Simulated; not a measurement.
**ZrGeSb: a listed cell, distorted in several ways**

Nothing is relaxed unless a step says so.

Method: DFT PBE, scalar-relativistic, plane waves, PAW.

## Step 1: The system as given

The structure is tetragonal, space group P4/nmm (No. 129). Conventional cell: a = 3.822 Å, b = 3.822 Å, c = 8.715 Å, α = 90.00°, β = 90.00°, γ = 90.00°. Around Zr (site symmetry 4mm) lie 4 Ge at 2.89 Å and 5 Sb at 2.96 to 3.16 Å. Around Ge (site symmetry -4m2) lie 4 Ge at 2.70 Å and 4 Zr at 2.89 Å. Sb (site symmetry 4mm) has 5 Zr at 2.96 to 3.16 Å and 4 Sb at 3.33 Å as nearest neighbours.

Coordinates:

```cif
data_structure
_symmetry_space_group_name_H-M 'P4/nmm:1'
_symmetry_Int_Tables_number 129
_cell_length_a 3.8216
_cell_length_b 3.8216
_cell_length_c 8.7152
_cell_angle_alpha 90.000
_cell_angle_beta 90.000
_cell_angle_gamma 90.000
_cell_volume 127.28
loop_
_atom_site_label
_atom_site_type_symbol
_atom_site_symmetry_multiplicity
_atom_site_Wyckoff_symbol
_atom_site_fract_x
_atom_site_fract_y
_atom_site_fract_z
_atom_site_occupancy
Zr1 Zr 2 c 0.50000 0.00000 0.24941 1
Ge1 Ge 2 a 0.50000 0.50000 0.00000 1
Sb1 Sb 2 c 0.50000 0.00000 0.61167 1
```

The structure comes from the Materials Project (structure only).

## Step 2: A change within a subgroup

The change: strain xx, yy, zz, yz, xz, xy = -1.0, -3.2, -2.7, +0.0, -2.0, +0.0 %; atoms moved by 0.25 Å root mean square, at most 0.30 Å.

input.yaml

```yaml
crystal:
  lattice:
    - [3.7817692413, 0.0, -0.0764325766]
    - [0.0, 3.7005214124, 0.0]
    - [-0.1743030186, 0.0, 8.4818463396]
  atoms:
    - { symbol: Zr, position: [0.5020575604, -0.0659290796, 0.2442010284] }
    - { symbol: Zr, position: [-0.0020575604, 0.4340709204, 0.7557989716] }
    - { symbol: Ge, position: [0.5444385144, 0.5104071352, -0.0045497374] }
    - { symbol: Ge, position: [-0.0444385144, 0.0104071352, 0.0045497374] }
    - { symbol: Sb, position: [0.5551842776, 0.0555219444, 0.6093774338] }
    - { symbol: Sb, position: [-0.0551842776, 0.5555219444, 0.3906225662] }
basis:
  ecutwfc: 420
kpoints:
  mp_grid: { grid: [8, 8, 4] }
hamiltonian:
  xc: pbe
scf:
  occupations: { method: gaussian, width: 0.1 }
output:
  forces: true
  stress: true
  eigenvalues: true
  populations: true
```

What it wrote (excerpt; [...] marks lines left out):

```text
Warning: RAYON_NUM_THREADS=1 ignored (pool sized by the plan → 1); use --threads N
[...]
Pseudopotentials: kind: paw
Pseudopotential: Zr, paw, valence charge 12, recommended cutoff 420 eV (normal), Zr.paw
Pseudopotential: Ge, paw, valence charge 14, recommended cutoff 420 eV (normal), Ge.paw
Pseudopotential: Sb, paw, valence charge 15, recommended cutoff 420 eV (normal), Sb.paw
Functional definition: PBE
[...]
Crystal: 6 atoms, lattice volume = 118.650 Å³
Basis set: ecut = 420 eV, 2311 PW (Γ), exchange–correlation on 54×50×120 points (8 copies of the dense FFT grid, shifted against one another)
Bands: 50, of which v1, the nominal top of the filled ones, is band 41 counted from 1 (40 counted from 0)
Symmetry: 2 space group operations
Space group: P21 (ITA 4), of the structure as read, at distance tolerance 4.9e-5 Å
k-points: 90 of 256 (time reversal used)
[...]
SCF iter   1: F=—  HF=-29927.145380 eV  |F-HF|=—  |Δ(HF+E_count)|=         —  Δρ=3.76e-3  dr2=4.66e-2  ethr=1.77e-3  ⟨swp⟩=6.2  Hψ=18206  notcnv=0  defer=24
[...]
SCF iter   8: F=-29927.140011 eV  HF=-29927.140011 eV  |F-HF|=2.28e-9  |Δ(HF+E_count)|=   6.42e-9  Δρ=4.00e-6  dr2=2.10e-8  ethr=1.22e-10  ⟨swp⟩=9.1  Hψ=17244  notcnv=0
[...]
SCF converged after 8 iterations
Free energy (F): -29927.140011 eV
[...]
E sigma→0 (E₀):  -29927.134156 eV
Entropy (-TS):   -0.011711 eV (-1.952 meV/atom)
Fermi energy:    14.332061 eV
[...]
--- Forces (eV/Å), atoms counted from 1 ---
  atom   1  Zr    -2.99835128     4.48670968    -1.06201847
  atom   2  Zr     2.99835128     4.48670968     1.06201847
  atom   3  Ge    -1.86552245    -0.84242078    -0.14629666
  atom   4  Ge     1.86552245    -0.84242078     0.14629666
  atom   5  Sb    -3.25529421    -3.64430533    -1.64658297
  atom   6  Sb     3.25529421    -3.64430533     1.64658297
[...]
--- Stress (GPa, compression-positive) ---
       21.838871      -0.000000       9.039740
       -0.000000      17.842898      -0.000000
        9.039741      -0.000000      18.501182
  P = ⅓ Tr σ = 19.3943 GPa (193.943 kbar)
--- Band table (eV; the first three rows and the last of 90) ---
[...]
--- Löwdin populations: 6 sites ---
  site symbol       q [e]
     0     Zr     11.8906
     1     Zr     11.8906
     2     Ge     14.1138
     3     Ge     14.1138
     4     Sb     14.8754
     5     Sb     14.8754
  spilling = 0.002933 (of n_electrons = 82.000000)
```

Run time: 31 s. Hardware: 1 thread of an x86-64 CPU, shared host; peak memory 0.68 GiB.

Site by site:

```csv
atom,Löwdin electrons
Zr1,11.89
Zr2,11.89
Ge3,14.11
Ge4,14.11
Sb5,14.88
Sb6,14.88
```

The Löwdin counts miss 0.24 of the 82 electrons, which the atomic orbitals do not span, so they are no charges.

## Step 3: A change within a subgroup

What differs from the listed cell: strain xx, yy, zz, yz, xz, xy = +3.0, +4.3, +0.4, +0.0, +4.0, +0.0 %; atoms moved by 0.15 Å root mean square, at most 0.25 Å.

input.yaml

```yaml
crystal:
  lattice:
    - [3.9371948858, 0.0, 0.1528651532]
    - [0.0, 3.9846212996, 0.0]
    - [0.3486060372, 0.0, 8.748355655]
  atoms:
    - { symbol: Zr, position: [0.5052260101, 0.0, 0.2422352121] }
    - { symbol: Zr, position: [-0.001034232, 0.5, 0.7659539212] }
    - { symbol: Ge, position: [0.5618521118, 0.5, 0.009571514] }
    - { symbol: Ge, position: [-0.0449777682, 0.0, -0.0040802142] }
    - { symbol: Sb, position: [0.4927917288, 0.0, 0.6122843646] }
    - { symbol: Sb, position: [-0.0138578506, 0.5, 0.3740352023] }
basis:
  ecutwfc: 420
kpoints:
  mp_grid: { grid: [8, 8, 4] }
hamiltonian:
  xc: pbe
scf:
  occupations: { method: gaussian, width: 0.1 }
output:
  forces: true
  stress: true
  eigenvalues: true
```

What it wrote (excerpt; [...] marks lines left out):

```text
Warning: RAYON_NUM_THREADS=1 ignored (pool sized by the plan → 1); use --threads N
[...]
[... 5 set-up lines as earlier in the session ...]
[...]
Crystal: 6 atoms, lattice volume = 137.034 Å³
Basis set: ecut = 420 eV, 2703 PW (Γ), exchange–correlation on 54×54×120 points (8 copies of the dense FFT grid, shifted against one another)
Bands: 50, of which v1, the nominal top of the filled ones, is band 41 counted from 1 (40 counted from 0)
[... 1 set-up line as earlier in the session ...]
Space group: Pm (ITA 6), of the structure as read, at distance tolerance 5.2e-5 Å
k-points: 90 of 256 (time reversal used)
[...]
SCF iter   8: F=-29929.347200 eV  HF=-29929.347200 eV  |F-HF|=3.34e-9  |Δ(HF+E_count)|=   1.40e-8  Δρ=3.36e-6  dr2=2.60e-8  ethr=1.22e-10  ⟨swp⟩=9.4  Hψ=16484  notcnv=0
[...]
SCF converged after 8 iterations
Free energy (F): -29929.347200 eV
[...]
E sigma→0 (E₀):  -29929.341559 eV
Entropy (-TS):   -0.011281 eV (-1.880 meV/atom)
Fermi energy:    11.886365 eV
[...]
--- Forces (eV/Å), atoms counted from 1 ---
  atom   1  Zr    -0.50784455     0.00000000     1.33673707
  atom   2  Zr     0.28808425    -0.00000000    -1.87836970
  atom   3  Ge    -1.73050922    -0.00000000     0.12176075
  atom   4  Ge     1.56084651     0.00000000    -0.02620507
  atom   5  Sb     0.41442669     0.00000000     0.19497053
  atom   6  Sb    -0.02500376     0.00000000     0.25107207
[...]
--- Stress (GPa, compression-positive) ---
       -2.327508      -0.000000      -6.546902
       -0.000000      -3.960501       0.000000
       -6.546902       0.000000       0.530179
  P = ⅓ Tr σ = -1.9193 GPa (-19.193 kbar)
--- Band table (eV; the first three rows and the last of 90) ---
[...]
```

It took 33 s on 1 thread of an x86-64 CPU, shared host; peak memory 0.73 GiB.

## Step 4: A change within the space group

The change: strain xx, yy, zz, yz, xz, xy = +1.5, +1.5, +0.0, +0.0, +0.0, +0.0 %; atoms moved by 0.10 Å root mean square, at most 0.17 Å.

input.yaml

```yaml
crystal:
  lattice:
    - [3.8802144, 0.0, 0.0]
    - [0.0, 3.8802144, 0.0]
    - [0.0, 0.0, 8.7180269298]
  atoms:
    - { symbol: Zr, position: [0.5, 0.0, 0.2688796204] }
    - { symbol: Zr, position: [0.0, 0.5, 0.7311203796] }
    - { symbol: Ge, position: [0.5, 0.5, 0.0] }
    - { symbol: Ge, position: [0.0, 0.0, 0.0] }
    - { symbol: Sb, position: [0.5, 0.0, 0.6156669257] }
    - { symbol: Sb, position: [0.0, 0.5, 0.3843330743] }
basis:
  ecutwfc: 420
kpoints:
  mp_grid: { grid: [10, 10, 4] }
hamiltonian:
  xc: pbe
scf:
  occupations: { method: gaussian, width: 0.1 }
output:
  forces: true
  stress: true
  eigenvalues: true
  populations: true
```

What it wrote (excerpt; [...] marks lines left out):

```text
Warning: RAYON_NUM_THREADS=1 ignored (pool sized by the plan → 1); use --threads N
[...]
[... 5 set-up lines as earlier in the session ...]
[...]
Crystal: 6 atoms, lattice volume = 131.259 Å³
Basis set: ecut = 420 eV, 2621 PW (Γ), exchange–correlation on 54×54×120 points (8 copies of the dense FFT grid, shifted against one another)
Bands: 50, of which v1, the nominal top of the filled ones, is band 41 counted from 1 (40 counted from 0)
Symmetry: 16 space group operations
Space group: P4/nmm (ITA 129), of the structure as read, at distance tolerance 5.1e-5 Å
k-points: 63 of 400
[...]
Free energy (F): -29929.895884 eV
[...]
E sigma→0 (E₀):  -29929.888799 eV
Entropy (-TS):   -0.014169 eV (-2.361 meV/atom)
Fermi energy:    12.617279 eV
[...]
--- Forces (eV/Å), atoms counted from 1 ---
  atom   1  Zr     0.00000000     0.00000000    -1.75515881
  atom   2  Zr     0.00000000     0.00000000     1.75515881
  atom   3  Ge     0.00000000     0.00000000    -0.00000000
  atom   4  Ge     0.00000000     0.00000000     0.00000000
  atom   5  Sb     0.00000000     0.00000000    -0.05749362
  atom   6  Sb     0.00000000     0.00000000     0.05749362
[...]
--- Stress (GPa, compression-positive) ---
       -0.604904       0.000000       0.000000
        0.000000      -0.604904       0.000000
        0.000000       0.000000      -1.248730
  P = ⅓ Tr σ = -0.8195 GPa (-8.195 kbar)
--- Band table (eV; the first three rows and the last of 63) ---
[...]
--- Löwdin populations: 6 sites ---
  site symbol       q [e]
     0     Zr     11.7107
     1     Zr     11.7107
     2     Ge     14.1739
     3     Ge     14.1739
     4     Sb     15.0058
     5     Sb     15.0058
  spilling = 0.002672 (of n_electrons = 82.000000)
```

Wall time 18 s (1 thread of an x86-64 CPU, shared host); peak memory 0.63 GiB.

Per atom:

```csv
atom,Löwdin electrons
Zr1,11.71
Zr2,11.71
Ge3,14.17
Ge4,14.17
Sb5,15.01
Sb6,15.01
```

The Löwdin counts miss 0.22 of the 82 electrons, which the atomic orbitals do not span, so they are no charges.

## Step 5: A distortion that keeps the symmetry

The change: strain xx, yy, zz, yz, xz, xy = +2.6, +2.6, -3.4, +0.0, +0.0, +0.0 %; atoms moved by 0.15 Å root mean square, at most 0.26 Å.

input.yaml

```yaml
crystal:
  lattice:
    - [3.9193096629, 0.0, 0.0]
    - [0.0, 3.9193096629, 0.0]
    - [0.0, 0.0, 8.415001132]
  atoms:
    - { symbol: Zr, position: [0.5, 0.0, 0.2439410398] }
    - { symbol: Zr, position: [0.0, 0.5, 0.7560589602] }
    - { symbol: Ge, position: [0.5, 0.5, 0.0] }
    - { symbol: Ge, position: [0.0, 0.0, 0.0] }
    - { symbol: Sb, position: [0.5, 0.0, 0.5823697084] }
    - { symbol: Sb, position: [0.0, 0.5, 0.4176302916] }
basis:
  ecutwfc: 420
kpoints:
  mp_grid: { grid: [10, 10, 4] }
hamiltonian:
  xc: pbe
scf:
  occupations: { method: gaussian, width: 0.1 }
output:
  forces: true
  stress: true
  eigenvalues: true
```

What it wrote (excerpt; [...] marks lines left out):

```text
Warning: RAYON_NUM_THREADS=1 ignored (pool sized by the plan → 1); use --threads N
[...]
[... 5 set-up lines as earlier in the session ...]
[...]
Crystal: 6 atoms, lattice volume = 129.263 Å³
Basis set: ecut = 420 eV, 2557 PW (Γ), exchange–correlation on 54×54×120 points (8 copies of the dense FFT grid, shifted against one another)
Bands: 50, of which v1, the nominal top of the filled ones, is band 41 counted from 1 (40 counted from 0)
[... 2 set-up lines as earlier in the session ...]
k-points: 63 of 400
[...]
SCF iter   8: F=-29929.516757 eV  HF=-29929.516757 eV  |F-HF|=9.95e-9  |Δ(HF+E_count)|=   7.66e-8  Δρ=5.42e-6  dr2=4.51e-8  ethr=1.22e-10  ⟨swp⟩=9.6  Hψ=12088  notcnv=0
[...]
SCF converged after 8 iterations
Free energy (F): -29929.516757 eV
[...]
E sigma→0 (E₀):  -29929.509137 eV
Entropy (-TS):   -0.015239 eV (-2.540 meV/atom)
Fermi energy:    12.788631 eV
[...]
--- Forces (eV/Å), atoms counted from 1 ---
  atom   1  Zr    -0.00000000     0.00000000     0.04147236
  atom   2  Zr     0.00000000     0.00000000    -0.04147236
  atom   3  Ge     0.00000000     0.00000000    -0.00000000
  atom   4  Ge     0.00000000     0.00000000     0.00000000
  atom   5  Sb     0.00000000     0.00000000     2.03949495
  atom   6  Sb     0.00000000     0.00000000    -2.03949495
[...]
--- Stress (GPa, compression-positive) ---
       -2.378321       0.000000       0.000000
        0.000000      -2.378321       0.000000
        0.000000       0.000000       9.921614
  P = ⅓ Tr σ = 1.7217 GPa (17.217 kbar)
--- Band table (eV; the first three rows and the last of 63) ---
[...]
```

It took 14 s on 1 thread of an x86-64 CPU, shared host; peak memory 0.65 GiB.

## Step 6: A change within the space group

Against the listed cell: strain xx, yy, zz, yz, xz, xy = -0.7, -0.7, -3.7, +0.0, +0.0, +0.0 %; atoms moved by 0.03 Å root mean square, at most 0.04 Å.

input.yaml

```yaml
crystal:
  lattice:
    - [3.7940748861, 0.0, 0.0]
    - [0.0, 3.7940748861, 0.0]
    - [0.0, 0.0, 8.3908601639]
  atoms:
    - { symbol: Zr, position: [0.5, 0.0, 0.2537290394] }
    - { symbol: Zr, position: [0.0, 0.5, 0.7462709606] }
    - { symbol: Ge, position: [0.5, 0.5, 0.0] }
    - { symbol: Ge, position: [0.0, 0.0, 0.0] }
    - { symbol: Sb, position: [0.5, 0.0, 0.6157856125] }
    - { symbol: Sb, position: [0.0, 0.5, 0.3842143875] }
basis:
  ecutwfc: 420
kpoints:
  mp_grid: { grid: [10, 10, 4] }
hamiltonian:
  xc: pbe
scf:
  occupations: { method: gaussian, width: 0.1 }
output:
  forces: true
  stress: true
  eigenvalues: true
```

What it wrote (excerpt; [...] marks lines left out):

```text
Warning: RAYON_NUM_THREADS=1 ignored (pool sized by the plan → 1); use --threads N
[...]
[... 5 set-up lines as earlier in the session ...]
[...]
Crystal: 6 atoms, lattice volume = 120.786 Å³
Basis set: ecut = 420 eV, 2341 PW (Γ), exchange–correlation on 54×54×120 points (8 copies of the dense FFT grid, shifted against one another)
Bands: 50, of which v1, the nominal top of the filled ones, is band 41 counted from 1 (40 counted from 0)
[... 1 set-up line as earlier in the session ...]
Space group: P4/nmm (ITA 129), of the structure as read, at distance tolerance 4.9e-5 Å
k-points: 63 of 400
[...]
SCF iter   8: F=-29930.020377 eV  HF=-29930.020377 eV  |F-HF|=8.07e-9  |Δ(HF+E_count)|=   1.53e-8  Δρ=4.19e-6  dr2=2.37e-8  ethr=1.22e-10  ⟨swp⟩=9.0  Hψ=11743  notcnv=0
[...]
SCF converged after 8 iterations
Free energy (F): -29930.020377 eV
[...]
E sigma→0 (E₀):  -29930.015847 eV
Entropy (-TS):   -0.009061 eV (-1.510 meV/atom)
Fermi energy:    13.905188 eV
[...]
--- Forces (eV/Å), atoms counted from 1 ---
  atom   1  Zr    -0.00000000     0.00000000    -0.40700393
  atom   2  Zr     0.00000000     0.00000000     0.40700393
  atom   3  Ge    -0.00000000     0.00000000     0.00000000
  atom   4  Ge     0.00000000     0.00000000    -0.00000000
  atom   5  Sb     0.00000000     0.00000000    -0.28374858
  atom   6  Sb    -0.00000000     0.00000000     0.28374858
[...]
--- Stress (GPa, compression-positive) ---
        6.173032      -0.000000      -0.000000
       -0.000000       6.173032      -0.000000
       -0.000000      -0.000000       9.091093
  P = ⅓ Tr σ = 7.1457 GPa (71.457 kbar)
--- Band table (eV; the first three rows and the last of 63) ---
[...]
```

It took 14 s on 1 thread of an x86-64 CPU, shared host; peak memory 0.63 GiB.

## Step 7: A distortion of lower symmetry

The change: strain xx, yy, zz, yz, xz, xy = +4.5, +1.1, +3.7, +0.0, +0.0, -1.9 %; atoms moved by 0.10 Å root mean square, at most 0.16 Å.

input.yaml

```yaml
crystal:
  lattice:
    - [3.9930670993, -0.074368897, 0.0]
    - [-0.074368897, 3.8632845842, 0.0]
    - [0.0, 0.0, 9.0370886054]
  atoms:
    - { symbol: Zr, position: [0.5, 0.0, 0.2676785091] }
    - { symbol: Zr, position: [0.0, 0.5, 0.7407411804] }
    - { symbol: Ge, position: [0.5, 0.5, -0.0013579377] }
    - { symbol: Ge, position: [0.0, 0.0, -0.0169663863] }
    - { symbol: Sb, position: [0.5, 0.0, 0.6134252264] }
    - { symbol: Sb, position: [0.0, 0.5, 0.396479408] }
basis:
  ecutwfc: 420
kpoints:
  mp_grid: { grid: [8, 8, 4] }
hamiltonian:
  xc: pbe
scf:
  occupations: { method: gaussian, width: 0.1 }
output:
  forces: true
  stress: true
  eigenvalues: true
```

What it wrote (excerpt; [...] marks lines left out):

```text
Warning: RAYON_NUM_THREADS=1 ignored (pool sized by the plan → 1); use --threads N
[...]
[... 5 set-up lines as earlier in the session ...]
[...]
Crystal: 6 atoms, lattice volume = 139.359 Å³
Basis set: ecut = 420 eV, 2749 PW (Γ), exchange–correlation on 54×54×128 points (8 copies of the dense FFT grid, shifted against one another)
Bands: 50, of which v1, the nominal top of the filled ones, is band 41 counted from 1 (40 counted from 0)
[... 1 set-up line as earlier in the session ...]
Space group: P2 (ITA 3), of the structure as read, at distance tolerance 5.2e-5 Å
k-points: 102 of 256 (time reversal used)
[...]
SCF iter   8: F=-29929.685109 eV  HF=-29929.685109 eV  |F-HF|=1.26e-8  |Δ(HF+E_count)|=   1.25e-7  Δρ=5.08e-6  dr2=6.48e-8  ethr=1.22e-10  ⟨swp⟩=10.2  Hψ=20052  notcnv=0
[...]
SCF converged after 8 iterations
Free energy (F): -29929.685109 eV
[...]
E sigma→0 (E₀):  -29929.679097 eV
Entropy (-TS):   -0.012024 eV (-2.004 meV/atom)
Fermi energy:    11.665684 eV
[...]
--- Forces (eV/Å), atoms counted from 1 ---
  atom   1  Zr     0.00000000     0.00000000    -1.23028426
  atom   2  Zr     0.00000000     0.00000000     0.65445061
  atom   3  Ge     0.00000000     0.00000000     0.24528372
  atom   4  Ge     0.00000000     0.00000000     0.61387783
  atom   5  Sb     0.00000000     0.00000000     0.14524858
  atom   6  Sb     0.00000000     0.00000000    -0.42855845
[...]
--- Stress (GPa, compression-positive) ---
       -6.599162       3.071424       0.000000
        3.071424      -3.594374       0.000000
        0.000000       0.000000      -6.802102
  P = ⅓ Tr σ = -5.6652 GPa (-56.652 kbar)
--- Band table (eV; the first three rows and the last of 102) ---
[...]
```

Wall time 36 s (1 thread of an x86-64 CPU, shared host); peak memory 0.78 GiB.

Sizes of the forces (eV/Å): Zr1 1.23, Zr2 0.65, Ge3 0.25, Ge4 0.61, Sb5 0.15, Sb6 0.43.

## Step 8: Summary of results

```
step                                  case  energy (meV/atom)  pressure (GPa)  largest force (eV/Å)  gap on the mesh (eV)
                  listed cell, run earlier                  0             0.9                  0.07                  0.00
   2            a change within a subgroup            +513.1*            19.4                  5.50                  0.00
   3            a change within a subgroup            +145.2*            -1.9                  1.90                  0.00
   4       a change within the space group              +54.0            -0.8                  1.76                  0.00
   5  a distortion that keeps the symmetry             +117.3             1.7                  2.04                  0.00
   6       a change within the space group              +32.8             7.1                  0.41                  0.00
   7        a distortion of lower symmetry             +88.9*            -5.7                  1.23                  0.00
```

Energies are counted from the listed cell, with the smearing taken to zero; a star marks another k mesh, which can shift energies by itself, so starred rows don't rank against the others. A gap of 0.00 means none on the mesh at this level.

At the listed geometry the pressure is 0.9 GPa and the largest force 0.07 eV/Å: not this functional's equilibrium. No comparable point lies below the listed cell. Among the distorted cells of the listed formula and level the largest force, 5.50 eV/Å, comes in step 2, shared by 2 atoms. The distorted cells of the listed formula and level show no gap on the mesh. Spin-orbit coupling is left out for Sb.
